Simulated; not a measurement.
A run of the program is set up as follows.

File input.yaml:

```yaml
crystal:
  lattice:
    - [2.6523004602, 0.0, 0.0]
    - [-1.3261502301, 2.296959577, 0.0]
    - [0.0, 0.0, 4.32660441]
  atoms:
    - { symbol: Rh, position: [0.6666666667, 0.3333333333, 0.0] }
    - { symbol: Li, position: [0.0, 0.0, 0.5] }
hamiltonian:
  xc: pbesol
  pseudopotentials: { kind: paw_fr }
magnetization:
  noncollinear: true
  spin_orbit: true
kpoints:
  mp_grid: { grid: [11, 11, 6] }
  band_path:
    path:
      - [[0.0, 0.0, 0.0], [0.5, 0.0, 0.0], [0.3333333333, 0.3333333333, 0.0], [0.0, 0.0, 0.0], [0.0, 0.0, 0.5], [0.5, 0.0, 0.5], [0.3333333333, 0.3333333333, 0.5], [0.0, 0.0, 0.5]]
      - [[0.5, 0.0, 0.5], [0.5, 0.0, 0.0]]
      - [[0.3333333333, 0.3333333333, 0.0], [0.3333333333, 0.3333333333, 0.5]]
    npoints: 14
scf:
  occupations: { method: fermi_dirac, width: 0.05 }
  n_extra_bands: 6
output:
  forces: true
  stress: true
  eigenvalues: true
  fatbands: false
```

Potentials or basis: built-in PAW.

Launch:

```console
$ dft run input.yaml --threads 2 --pin off --max-ram 5632MiB --backend cpu --events-out ev --progress --plain --runs-dir out
```

Question: Predict the band gap on the k mesh.

Answer: None (metal or under the smearing width).

Question: Estimate the pressure.

Answer: -2.7 GPa.

Levels at the corners of the path, in eV from the Fermi level:
```csv
point,band 17,band 18,band 19,band 20,band 21,band 22,band 23,band 24
Γ,-1.82,-1.82,0.24,0.24,0.44,0.44,0.85,0.85
M,-0.36,-0.36,1.60,1.60,1.66,1.66,5.01,5.01
K,-2.24,-2.12,-1.47,-1.46,4.12,4.17,5.23,5.23
Γ,-1.82,-1.82,0.24,0.24,0.44,0.44,0.85,0.85
A,-1.91,-1.91,-1.81,-1.81,0.22,0.22,0.41,0.41
L,-0.39,-0.39,1.65,1.65,1.90,1.90,2.48,2.48
H,-2.15,-2.13,-0.53,-0.52,3.73,3.73,6.12,6.17
A,-1.91,-1.91,-1.81,-1.81,0.22,0.22,0.41,0.41
L,-0.39,-0.39,1.65,1.65,1.90,1.90,2.48,2.48
M,-0.36,-0.36,1.60,1.60,1.66,1.66,5.01,5.01
K,-2.24,-2.12,-1.47,-1.46,4.12,4.17,5.23,5.23
H,-2.15,-2.13,-0.53,-0.52,3.73,3.73,6.12,6.17
```

Caveat: the PAW data sets come from PBE, with cores solved anew for the run's functional, which leaves a small shift of forces and pressure.

Timing: a run of the PBEsol band structure with spin-orbit coupling behind this (2 atoms in its input) took 10 s on 2 threads of Arm Neoverse V2, with a peak memory of 0.41 GiB. The host was shared, so the time is rough. The program was a development build.
